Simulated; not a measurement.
Set up this calculation, as the native input.

```yaml
Task: relaxation of cell and atoms
Functional: PBE
Potentials_or_basis: built-in PAW
Cutoff: "420 eV (not typed: the program's choice for these potentials)"
k_mesh: 8 × 8 × 3
Occupations: fermi-dirac, width 0.05 eV
Spin: no spin polarisation
Target_pressure: 5 GPa
Target_pressure_GPa: 5
```

CaBr:

```
CELL_PARAMETERS angstrom
4.08415 0.00000 0.00000
-2.04207 3.53698 0.00000
0.00000 0.00000 9.67213
ATOMIC_POSITIONS crystal
Br 0.66667 0.33333 0.53449
Br 0.33333 0.66667 0.03449
Ca 0.66667 0.33333 0.84051
Ca 0.33333 0.66667 0.34051
```

The cell comes from a database or a generator and needn't be the stable form of this composition.

The input as run:

input.yaml

```yaml
crystal:
  lattice:
    - [4.0841480343, 0.0, 0.0]
    - [-2.0420740171, 3.5369759505, 0.0]
    - [0.0, 0.0, 9.672126]
  atoms:
    - { symbol: Br, position: [0.6666666667, 0.3333333333, 0.534488] }
    - { symbol: Br, position: [0.3333333333, 0.6666666667, 0.034488] }
    - { symbol: Ca, position: [0.6666666667, 0.3333333333, 0.840512] }
    - { symbol: Ca, position: [0.3333333333, 0.6666666667, 0.340512] }
hamiltonian:
  xc: pbe
  pseudopotentials: { kind: paw }
kpoints:
  mp_grid: { grid: [8, 8, 3] }
scf:
  occupations: { method: fermi_dirac, width: 0.05 }
output:
  forces: true
  stress: true
  eigenvalues: true
relax:
  f_tol: 0.01
  max_steps: 40
  cell: { stress_tol: 0.05, p_target: 5.0 }
```

Potentials or basis: built-in PAW.

Launch:

```console
$ dft run input.yaml --threads 2 --pin off --max-ram 5632MiB --backend cpu --events-out ev --progress --plain --runs-dir out
```

It gave:

* Relaxed volume: 29.26 Å³/atom
* Relaxed cell: a = 3.763 Å, b = 3.763 Å, c = 9.543 Å, α = 90.00°, β = 90.00°, γ = 120.00°
* Space group after relaxing (to 0.05 Å): P6_3mc (No. 186)
* Energy change on relaxing (the enthalpy is what falls): +78.2 meV/atom
* Ionic steps: 6
* Pressure after relaxing: 5.0 GPa
* Band gap on the k mesh: none (metal or under the smearing width)

Caveat: the volume moved by over 15 %; the plane-wave basis is chosen anew once the cell has moved, so the energies of steps on either side of that aren't comparable.

Run time: 33 s on 2 threads of Arm Neoverse N1, on a shared host, peak memory 0.37 GiB.
